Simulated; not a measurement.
# C2H6F2OSi: single points with varied inputs

Aim: run C2H6F2OSi under a spread of inputs, and see what each costs and gives.

Program: an electronic-structure code, Gaussian basis. Level of theory: the settings change from run to run. These are calculated values, not measurements.

### Step 1. The geometry

The structure was relaxed beforehand with PBE0-D4 in a triple-zeta def2 set.

12 atoms, charge 0, spin multiplicity 1.

Atoms are counted from 1 here; the program's logs count them from 0.

Bond lengths: C1–O2 1.429 Å, C1–H7 1.091 Å, C1–H8 1.091 Å, C1–H9 1.087 Å, O2–C3 1.348 Å, C3–F4 1.373 Å, C3–F5 1.373 Å, C3–Si6 1.926 Å, Si6–H10 1.481 Å, Si6–H11 1.481 Å, Si6–H12 1.481 Å. Angles: O2–C1–H7 110.8°, O2–C1–H8 110.8°, O2–C1–H9 105.6°, H7–C1–H8 110.0°, H7–C1–H9 109.8°, H8–C1–H9 109.8°, C1–O2–C3 116.4°, O2–C3–F4 110.7°, O2–C3–F5 110.7°, O2–C3–Si6 110.2°, F4–C3–F5 104.1°, F4–C3–Si6 110.5°, F5–C3–Si6 110.5°, C3–Si6–H10 107.5°, C3–Si6–H11 108.1°, C3–Si6–H12 108.1°, H10–Si6–H11 111.0°, H10–Si6–H12 111.0° and more.

### Step 2. wB97/cc-pVDZ

Options: unrestricted orbitals, atoms shaken by 0.15 Å.

Input file in.yaml:

```yaml
crystal:
  periodic: [false, false, false]
  atoms:
    - {symbol: C, position_ang: [-1.302479, -0.291302, 1.528128]}
    - {symbol: O, position_ang: [0.017941, -0.229540, 0.996732]}
    - {symbol: C, position_ang: [-0.206045, -0.117862, -0.702261]}
    - {symbol: F, position_ang: [-0.797798, -1.007622, -1.200010]}
    - {symbol: F, position_ang: [-0.726983, 1.458752, -0.952072]}
    - {symbol: Si, position_ang: [1.566534, 0.324005, -1.019966]}
    - {symbol: H, position_ang: [-1.705576, -1.105549, 0.788335]}
    - {symbol: H, position_ang: [-2.100474, 0.748060, 1.070190]}
    - {symbol: H, position_ang: [-1.708771, -0.117324, 2.497562]}
    - {symbol: H, position_ang: [2.050120, 0.309894, -2.358375]}
    - {symbol: H, position_ang: [2.774170, -1.253530, -0.622904]}
    - {symbol: H, position_ang: [2.437936, 1.105074, -0.155316]}
basis:
  gaussian: {orbitals: cc-pVDZ}
magnetization: {spin_polarized: true, initial_magnetization: 0}
hamiltonian: {xc: {name: wB97}}
```

The run is started by

```
$ dft run in.yaml --threads 4 --pin off --events-out ev --progress --plain --max-ram 10444MiB
```

The program printed:

```text
Functional definition: wB97
  name "wB97"
  cite "Chai & Head-Gordon, J. Chem. Phys. 128, 084106 (2008) doi:10.1063/1.2834918"
  cite "Becke, J. Chem. Phys. 107, 8554 (1997) doi:10.1063/1.475007"
  parameter omega = 0.4/bohr
  parameter cx1 = 1.13116
  parameter cx2 = -2.74915
  parameter cx3 = 12.0900
  parameter cx4 = -5.71642
  parameter css1 = -2.55352
  parameter css2 = 11.8926
  parameter css3 = -26.9452
  parameter css4 = 17.0927
  parameter cos1 = 3.99051
  parameter cos2 = -17.0066
  parameter cos3 = 1.07292
  parameter cos4 = 8.88211
  # The coefficients of nought are those of the uniform gas.
  exchange = spin_sum(e_x_unif_sr(omega)*poly(b97_u_x, 1, cx1, cx2, cx3, cx4)) + exact_x_lr(omega)
  correlation = spin_sum(e_c_pw_same_spin*poly(b97_u_same, 1, css1, css2, css3, css4))
      + integral(e_c_pw_opposite_spin*poly(b97_u_opposite, 1, cos1, cos2, cos3, cos4))
1353 factors; their error is unknown
413 factors; integrals over basis functions are off by at most 2.9e-5 eV
mean field evaluation 1: about -17515.9878 eV, gradient 3.5e1 eV
mean field evaluation 2: about -17512.3638 eV, gradient 5.2e1 eV
mean field evaluation 4: about -17521.4014 eV, gradient 2.3e0 eV
mean field evaluation 8: about -17521.4245 eV, gradient 1.1e-1 eV
mean field evaluation 16: about -17521.3627 eV, gradient 3.0e-4 eV
mean field -17521.36273216 eV, -643.8982040006 hartree, gradient 3.7e-5 eV, S^2 0.000000; 0 other end points of the search recorded, 0 dependent functions left out
reference -17521.36272209 eV, -643.8982036305 hartree; 29, 29 occupied and 89, 89 virtual orbitals, 1353 factors
Total energy: -17521.36272209 eV, -643.8982036305 hartree
```

Wall time 4.1 s (4 threads of Intel Xeon Platinum 8488C, shared host).

⟨S²⟩ 0.000.

### Step 3. HSE06/ANO-RCC-VTZP

Set apart from the defaults: atoms shaken by 0.08 Å, high accuracy.

Input file in.yaml:

```yaml
crystal:
  periodic: [false, false, false]
  atoms:
    - {symbol: C, position_ang: [-1.497196, -0.319028, 1.205044]}
    - {symbol: O, position_ang: [-0.156217, -0.224049, 1.015232]}
    - {symbol: C, position_ang: [0.065660, -0.026025, -0.430602]}
    - {symbol: F, position_ang: [-0.542133, -0.816460, -1.309810]}
    - {symbol: F, position_ang: [-0.566255, 1.100219, -0.762888]}
    - {symbol: Si, position_ang: [1.929089, 0.149547, -0.925400]}
    - {symbol: H, position_ang: [-1.925121, -1.147590, 0.953053]}
    - {symbol: H, position_ang: [-2.037515, 0.608388, 1.139227]}
    - {symbol: H, position_ang: [-1.428230, -0.555013, 2.530367]}
    - {symbol: H, position_ang: [1.971474, 0.555020, -2.334618]}
    - {symbol: H, position_ang: [2.400375, -1.304699, -0.557674]}
    - {symbol: H, position_ang: [2.394970, 1.173324, -0.050898]}
basis:
  gaussian: {orbitals: ANO-RCC-VTZP}
hamiltonian: {xc: {name: HSE06}}
accuracy: high
```

The command is unchanged.

The program printed:

```text
Functional definition: HSE06
  name "HSE06"
  cite "Heyd, Scuseria & Ernzerhof, J. Chem. Phys. 118, 8207 (2003) doi:10.1063/1.1564060"
  cite "Krukau, Vydrov, Izmaylov & Scuseria, J. Chem. Phys. 125, 224106 (2006) doi:10.1063/1.2404663"
  cite "Heyd & Scuseria, J. Chem. Phys. 120, 7274 (2004) doi:10.1063/1.1668634"
  cite "Ernzerhof & Perdew, J. Chem. Phys. 109, 3313 (1998) doi:10.1063/1.476928"
  cite "Perdew, Burke & Ernzerhof, Phys. Rev. Lett. 77, 3865 (1996) doi:10.1103/PhysRevLett.77.3865"
  parent pbe
  parameter a = 0.25
  parameter omega = 0.11/bohr
  # The whole range is PBE's own exchange, as in plane waves. The composition of these papers is wPBEh.
  exchange = pbe_x - a*pbe_x_sr(omega) + a*exact_x_sr(omega)
  correlation = pbe_c
5275 factors; integrals over basis functions are off by at most 3.7e-9 eV
167 factors; integrals over basis functions are off by at most 9.6e-10 eV
mean field evaluation 1: about -17536.6893 eV, gradient 5.2e1 eV
mean field evaluation 2: about -17532.4068 eV, gradient 7.0e1 eV
mean field evaluation 4: about -17541.8601 eV, gradient 4.5e0 eV
mean field evaluation 8: about -17542.1835 eV, gradient 3.4e-1 eV
mean field evaluation 16: about -17542.1837 eV, gradient 6.2e-5 eV
mean field -17542.18371832 eV, -644.6633611292 hartree, gradient 2.7e-8 eV, S^2 0.000000; 0 other end points of the search recorded, 0 dependent functions left out
reference -17542.18372603 eV, -644.6633614125 hartree; 29, 29 occupied and 239, 239 virtual orbitals, 5275 factors
Total energy: -17542.18372603 eV, -644.6633614125 hartree
Relativity: scalar
```

It took 70 s on 4 threads of Intel Xeon Platinum 8488C, shared host; peak memory 2.9 GiB.

### Step 4. B97M-V/cc-pVTZ-DK

Set apart from the defaults: relativity set to none, high accuracy.

Input file in.yaml:

```yaml
crystal:
  periodic: [false, false, false]
  atoms:
    - {symbol: C, position_ang: [-1.510437, -0.263781, 1.337742]}
    - {symbol: O, position_ang: [-0.172473, -0.165755, 0.846159]}
    - {symbol: C, position_ang: [-0.034701, 0.084791, -0.471189]}
    - {symbol: F, position_ang: [-0.667809, -0.878689, -1.217211]}
    - {symbol: F, position_ang: [-0.677218, 1.249067, -0.813534]}
    - {symbol: Si, position_ang: [1.831587, 0.181197, -0.936655]}
    - {symbol: H, position_ang: [-2.043332, -1.080799, 0.849274]}
    - {symbol: H, position_ang: [-2.047320, 0.674003, 1.187983]}
    - {symbol: H, position_ang: [-1.417576, -0.468960, 2.401593]}
    - {symbol: H, position_ang: [1.915720, 0.455782, -2.390052]}
    - {symbol: H, position_ang: [2.455783, -1.120936, -0.606381]}
    - {symbol: H, position_ang: [2.444776, 1.278981, -0.153629]}
basis:
  gaussian: {orbitals: cc-pVTZ-DK}
hamiltonian: {xc: {name: B97M-V}, pseudopotentials: {relativity: none}}
accuracy: high
output: {forces: true}
```

Launched as before.

The program printed:

```text
Functional definition: B97M-V
  name "B97M-V"
  cite "Mardirossian & Head-Gordon, J. Chem. Phys. 142, 074111 (2015) doi:10.1063/1.4907719"
  cite "Becke, J. Chem. Phys. 107, 8554 (1997) doi:10.1063/1.475007"
  cite "Vydrov & Van Voorhis, J. Chem. Phys. 133, 244103 (2010) doi:10.1063/1.3521275"
  # Of w^i u^j: cxij and so on, Table III.
  parameter cx00 = 1.000
  parameter cx01 = 1.308
  parameter cx02 = 1.901
  parameter cx10 = 0.416
  parameter cx11 = 3.070
  parameter css00 = 1.000
  parameter css02 = -1.855
  parameter css10 = -5.668
  parameter css32 = -20.497
  parameter css42 = -20.364
  parameter cos00 = 1.000
  parameter cos01 = 1.573
  parameter cos03 = -6.298
  parameter cos10 = 2.535
  parameter cos32 = -6.427
  parameter b = 6.0
  parameter c = 0.01
  gx(w, u) = cx00 + cx01*u + cx02*u^2 + (cx10 + cx11*u)*w
  gss(w, u) = css00 + css02*u^2 + css10*w + (css32*w^3 + css42*w^4)*u^2
  gos(w, u) = cos00 + cos01*u + cos03*u^3 + cos10*w + cos32*w^3*u^2
  exchange = spin_sum(e_x_unif_s*gx(b97_w, b97_u_x))
  correlation = spin_sum(e_c_pw_mod_same_spin*gss(b97_w, b97_u_same))
      + integral(e_c_pw_mod_opposite_spin*gos(b97_w_opposite, b97_u_opposite)) + vv10(b, c)
4888 factors; integrals over basis functions are off by at most 1.6e-8 eV
mean field evaluation 1: about -17520.1119 eV, gradient 5.0e1 eV
mean field evaluation 2: about -17516.6685 eV, gradient 6.6e1 eV
mean field evaluation 4: about -17524.7357 eV, gradient 3.9e0 eV
mean field evaluation 8: about -17524.7607 eV, gradient 8.5e-2 eV
mean field evaluation 16: about -17524.7607 eV, gradient 2.5e-5 eV
mean field -17524.76071463 eV, -644.0230775532 hartree, gradient 2.1e-8 eV, S^2 0.000000; 0 other end points of the search recorded, 0 dependent functions left out
the calculation of the forces begins
reference -17524.76072136 eV, -644.0230778005 hartree; 29, 29 occupied and 239, 239 virtual orbitals, 4888 factors
WARN: the results are in doubt because the basis set is contracted for relativity, which is off
Total energy: -17524.76072136 eV, -644.0230778005 hartree
Atom 0 at    -1.510437    -0.263781     1.337742 Å, force    -0.336981    -0.015442     0.075195 eV/Å
Atom 1 at    -0.172473    -0.165755     0.846159 Å, force     0.191275    -0.005336     0.029505 eV/Å
Atom 2 at    -0.034701     0.084791    -0.471189 Å, force     0.050973    -0.002519     0.014236 eV/Å
Atom 3 at    -0.667809    -0.878689    -1.217211 Å, force    -0.037395     0.007686     0.002883 eV/Å
Atom 4 at    -0.677218     1.249067    -0.813534 Å, force    -0.037361    -0.008266    -0.000322 eV/Å
Atom 5 at     1.831587     0.181197    -0.936655 Å, force    -0.060251    -0.002610     0.012373 eV/Å
Atom 6 at    -2.043332    -1.080799     0.849274 Å, force     0.107482     0.181254     0.103825 eV/Å
Atom 7 at    -2.047320     0.674003     1.187983 Å, force     0.108225    -0.206553     0.028859 eV/Å
Atom 8 at    -1.417576    -0.468960     2.401593 Å, force    -0.010648     0.051296    -0.264792 eV/Å
Atom 9 at     1.915720     0.455782    -2.390052 Å, force     0.012354    -0.007689     0.041463 eV/Å
Atom 10 at     2.455783    -1.120936    -0.606381 Å, force     0.006024     0.037568    -0.015363 eV/Å
Atom 11 at     2.444776     1.278981    -0.153629 Å, force     0.006303    -0.029390    -0.027861 eV/Å
Dipole moment:    -0.012150    -0.043392     0.229632 e Å
In doubt: the basis set is contracted for relativity, which is off
```

Wall time 36 s (4 threads of Intel Xeon Platinum 8488C, shared host); peak memory 2.4 GiB.

Largest force 0.346 eV/Å, dipole 1.12 D. The log holds a warning on this run.

### Step 5. revPBE0/6-31G

This run has charge +1, multiplicity 2, atoms shaken by 0.15 Å, D3(BJ) dispersion.

Input file in.yaml:

```yaml
crystal:
  periodic: [false, false, false]
  atoms:
    - {symbol: C, position_ang: [-1.164361, -0.294303, 1.557893]}
    - {symbol: O, position_ang: [-0.081510, -0.112552, 0.825079]}
    - {symbol: C, position_ang: [0.088106, 0.316812, -0.539122]}
    - {symbol: F, position_ang: [-0.635431, -0.856510, -1.023768]}
    - {symbol: F, position_ang: [-0.709826, 1.366555, -0.847834]}
    - {symbol: Si, position_ang: [1.995443, -0.069952, -0.851154]}
    - {symbol: H, position_ang: [-2.108236, -1.101357, 0.909186]}
    - {symbol: H, position_ang: [-1.965293, 0.628784, 1.398567]}
    - {symbol: H, position_ang: [-1.257783, -0.781004, 2.453937]}
    - {symbol: H, position_ang: [1.790056, 0.212593, -2.303947]}
    - {symbol: H, position_ang: [2.546431, -1.411785, -0.615665]}
    - {symbol: H, position_ang: [2.530038, 1.300896, -0.051161]}
basis:
  gaussian: {orbitals: 6-31G}
total_charge: 1
magnetization: {spin_polarized: true, initial_magnetization: 1}
hamiltonian: {xc: {name: revPBE0}, dispersion: d3bj}
output: {forces: true}
```

The command is unchanged.

The program printed:

```text
Functional definition: revPBE0
  name "revPBE0"
  cite "Zhang & Yang, Phys. Rev. Lett. 80, 890 (1998) doi:10.1103/PhysRevLett.80.890"
  cite "Adamo & Barone, J. Chem. Phys. 110, 6158 (1999) doi:10.1063/1.478522"
  cite "Perdew, Burke & Ernzerhof, Phys. Rev. Lett. 77, 3865 (1996) doi:10.1103/PhysRevLett.77.3865"
  parameter a = 0.25
  parameter kappa = 1.245
  parameter beta = 0.06672455060314922
  exchange = (1 - a)*pbe_x(kappa = kappa, mu = beta*pi^2/3) + a*exact_x
  correlation = pbe_c(beta = beta)
812 factors; integrals over basis functions are off by at most 2.2e-4 eV
mean field evaluation 1: about -17495.4783 eV, gradient 5.0e1 eV
mean field evaluation 2: about -17446.9101 eV, gradient 1.0e2 eV
mean field evaluation 4: about -17505.8335 eV, gradient 1.0e1 eV
mean field evaluation 8: about -17506.3891 eV, gradient 5.2e-1 eV
mean field evaluation 16: about -17506.3769 eV, gradient 8.9e-3 eV
mean field -17506.37691903 eV, -643.3474855257 hartree, gradient 6.0e-5 eV, S^2 0.760928; 2 other end points of the search recorded, 0 dependent functions left out
the calculation of the forces begins
reference -17506.37694990 eV, -643.3474866605 hartree; 29, 28 occupied and 41, 42 virtual orbitals, 812 factors
Total energy: -17506.86200586 eV, -643.3653121381 hartree
Atom 0 at    -1.164361    -0.294303     1.557893 Å, force    -6.050657     2.828199    -4.131849 eV/Å
Atom 1 at    -0.081510    -0.112552     0.825079 Å, force     1.079361    -0.891513     3.525427 eV/Å
Atom 2 at     0.088106     0.316812    -0.539122 Å, force    -1.300335    -2.377545    -0.996312 eV/Å
Atom 3 at    -0.635431    -0.856510    -1.023768 Å, force     0.135686     0.201418    -1.166069 eV/Å
Atom 4 at    -0.709826     1.366555    -0.847834 Å, force     0.635377     0.397250     0.165062 eV/Å
Atom 5 at     1.995443    -0.069952    -0.851154 Å, force     0.631975     3.877694    -0.492920 eV/Å
Atom 6 at    -2.108236    -1.101357     0.909186 Å, force     1.743529     1.279985     0.502723 eV/Å
Atom 7 at    -1.965293     0.628784     1.398567 Å, force     1.661243    -1.834034     0.550241 eV/Å
Atom 8 at    -1.257783    -0.781004     2.453937 Å, force     1.422221    -1.093790     2.669072 eV/Å
Atom 9 at     1.790056     0.212593    -2.303947 Å, force     0.614600    -0.024505    -0.166815 eV/Å
Atom 10 at     2.546431    -1.411785    -0.615665 Å, force    -0.293899    -0.342663     0.532306 eV/Å
Atom 11 at     2.530038     1.300896    -0.051161 Å, force    -0.279101    -2.020496    -0.990864 eV/Å
Dipole moment:    -0.454128    -0.332458     1.012188 e Å
```

Run time: 1.8 s. Hardware: 4 threads of Intel Xeon Platinum 8488C, shared host.

Largest force 7.854 eV/Å, ⟨S²⟩ 0.761.

### Step 6. B3LYP/pcseg-2

This run has D3(BJ) dispersion.

Input file in.yaml:

```yaml
crystal:
  periodic: [false, false, false]
  atoms:
    - {symbol: C, position_ang: [-1.510437, -0.263781, 1.337742]}
    - {symbol: O, position_ang: [-0.172473, -0.165755, 0.846159]}
    - {symbol: C, position_ang: [-0.034701, 0.084791, -0.471189]}
    - {symbol: F, position_ang: [-0.667809, -0.878689, -1.217211]}
    - {symbol: F, position_ang: [-0.677218, 1.249067, -0.813534]}
    - {symbol: Si, position_ang: [1.831587, 0.181197, -0.936655]}
    - {symbol: H, position_ang: [-2.043332, -1.080799, 0.849274]}
    - {symbol: H, position_ang: [-2.047320, 0.674003, 1.187983]}
    - {symbol: H, position_ang: [-1.417576, -0.468960, 2.401593]}
    - {symbol: H, position_ang: [1.915720, 0.455782, -2.390052]}
    - {symbol: H, position_ang: [2.455783, -1.120936, -0.606381]}
    - {symbol: H, position_ang: [2.444776, 1.278981, -0.153629]}
basis:
  gaussian: {orbitals: pcseg-2}
hamiltonian: {xc: {name: B3LYP}, dispersion: d3bj}
output: {forces: true}
```

The command is unchanged.

The program printed:

```text
Functional definition: B3LYP
  name "B3LYP"
  cite "Stephens, Devlin, Chabalowski & Frisch, J. Phys. Chem. 98, 11623 (1994) doi:10.1021/j100096a001"
  cite "Becke, Phys. Rev. A 38, 3098 (1988) doi:10.1103/PhysRevA.38.3098"
  cite "Lee, Yang & Parr, Phys. Rev. B 37, 785 (1988) doi:10.1103/PhysRevB.37.785"
  cite "Vosko, Wilk & Nusair, Can. J. Phys. 58, 1200 (1980) doi:10.1139/p80-159"
  parameter a0 = 0.2
  parameter ax = 0.72
  parameter ac = 0.81
  exchange = (1 - a0 - ax)*slater_x + ax*b88_x + a0*exact_x
  correlation = (1 - ac)*vwn_rpa_c + ac*lyp_c
1379 factors; their error is unknown
mean field evaluation 1: about -17529.5588 eV, gradient 5.5e1 eV
mean field evaluation 2: about -17526.0503 eV, gradient 7.1e1 eV
mean field evaluation 4: about -17535.0280 eV, gradient 3.8e0 eV
mean field evaluation 8: about -17535.0642 eV, gradient 4.5e-1 eV
mean field evaluation 16: about -17535.0644 eV, gradient 6.7e-5 eV
mean field -17535.06439939 eV, -644.4017309840 hartree, gradient 1.2e-5 eV, S^2 0.000000; 0 other end points of the search recorded, 0 dependent functions left out
the calculation of the forces begins
reference -17535.06473419 eV, -644.4017432875 hartree; 29, 29 occupied and 239, 239 virtual orbitals, 1379 factors
Total energy: -17535.44389832 eV, -644.4156773125 hartree
Atom 0 at    -1.510437    -0.263781     1.337742 Å, force    -0.376123    -0.045171     0.230811 eV/Å
Atom 1 at    -0.172473    -0.165755     0.846159 Å, force     0.204855    -0.027308     0.146477 eV/Å
Atom 2 at    -0.034701     0.084791    -0.471189 Å, force     0.497170    -0.008694     0.056297 eV/Å
Atom 3 at    -0.667809    -0.878689    -1.217211 Å, force    -0.223791    -0.344114    -0.269915 eV/Å
Atom 4 at    -0.677218     1.249067    -0.813534 Å, force    -0.227089     0.417422    -0.125678 eV/Å
Atom 5 at     1.831587     0.181197    -0.936655 Å, force     0.172933     0.009015    -0.043519 eV/Å
Atom 6 at    -2.043332    -1.080799     0.849274 Å, force     0.034076     0.060321     0.041513 eV/Å
Atom 7 at    -2.047320     0.674003     1.187983 Å, force     0.034285    -0.071347     0.015875 eV/Å
Atom 8 at    -1.417576    -0.468960     2.401593 Å, force    -0.017585     0.014919    -0.076485 eV/Å
Atom 9 at     1.915720     0.455782    -2.390052 Å, force    -0.005064    -0.019361     0.102933 eV/Å
Atom 10 at     2.455783    -1.120936    -0.606381 Å, force    -0.047210     0.091694    -0.023281 eV/Å
Atom 11 at     2.444776     1.278981    -0.153629 Å, force    -0.046458    -0.077375    -0.055027 eV/Å
Dipole moment:     0.043077    -0.043976     0.234170 e Å
```

Wall time 3.6 s (4 threads of Intel Xeon Platinum 8488C, shared host); peak memory 0.79 GiB.

Largest force 0.500 eV/Å, dipole 1.16 D.

### Step 7. r2SCAN/STO-3G

Set apart from the defaults: atoms shaken by 0.08 Å, a grid of angular degree 11, D4 dispersion, high accuracy.

Input file in.yaml:

```yaml
crystal:
  periodic: [false, false, false]
  atoms:
    - {symbol: C, position_ang: [-1.571335, -0.084488, 1.418589]}
    - {symbol: O, position_ang: [-0.260214, -0.055699, 0.762565]}
    - {symbol: C, position_ang: [0.004885, -0.045422, -0.490607]}
    - {symbol: F, position_ang: [-0.760337, -0.889751, -1.169716]}
    - {symbol: F, position_ang: [-0.650422, 1.292137, -0.907585]}
    - {symbol: Si, position_ang: [1.886405, 0.203345, -0.981751]}
    - {symbol: H, position_ang: [-2.089944, -0.943774, 0.904929]}
    - {symbol: H, position_ang: [-2.124740, 0.802567, 1.197794]}
    - {symbol: H, position_ang: [-1.546906, -0.492400, 2.231686]}
    - {symbol: H, position_ang: [1.821582, 0.472411, -2.455787]}
    - {symbol: H, position_ang: [2.528388, -1.090163, -0.713336]}
    - {symbol: H, position_ang: [2.418720, 1.275676, -0.193436]}
basis:
  gaussian: {orbitals: STO-3G, final_grid: {core_spheres: 5, valence_spheres: 4, degree: 11}}
hamiltonian: {xc: {name: r2SCAN}, dispersion: d4}
accuracy: high
```

The command is unchanged.

The program printed:

```text
Functional definition: r2SCAN
  name "r2SCAN"
  cite "Furness, Kaplan, Ning, Perdew & Sun, J. Phys. Chem. Lett. 11, 8208 (2020) doi:10.1021/acs.jpclett.0c02405"
  cite "Furness, Kaplan, Ning, Perdew & Sun, J. Phys. Chem. Lett. 11, 9248 (2020) doi:10.1021/acs.jpclett.0c03077"
  parent r2scan
  parameter k0 = 0.174
  parameter k1 = 0.065
  parameter a1 = 4.9479
  exchange = r2scan_x(k0 = k0, k1 = k1, a1 = a1)
  correlation = r2scan_c
882 factors; integrals over basis functions are off by at most 3.6e-8 eV
mean field evaluation 1: about -17296.6359 eV, gradient 2.7e1 eV
mean field evaluation 2: about -17293.5769 eV, gradient 4.3e1 eV
mean field evaluation 4: about -17299.0471 eV, gradient 2.1e0 eV
mean field evaluation 8: about -17299.0699 eV, gradient 1.7e-1 eV
mean field evaluation 16: about -17299.0700 eV, gradient 1.9e-5 eV
mean field -17299.06999710 eV, -635.7290966626 hartree, gradient 6.7e-8 eV, S^2 0.000000; 0 other end points of the search recorded, 0 dependent functions left out
reference -17299.06999730 eV, -635.7290966699 hartree; 29, 29 occupied and 11, 11 virtual orbitals, 882 factors
Total energy: -17299.12866046 eV, -635.7312525015 hartree
```

Wall time 0.5 s (4 threads of Intel Xeon Platinum 8488C, shared host).

[end of part 1 of 2]
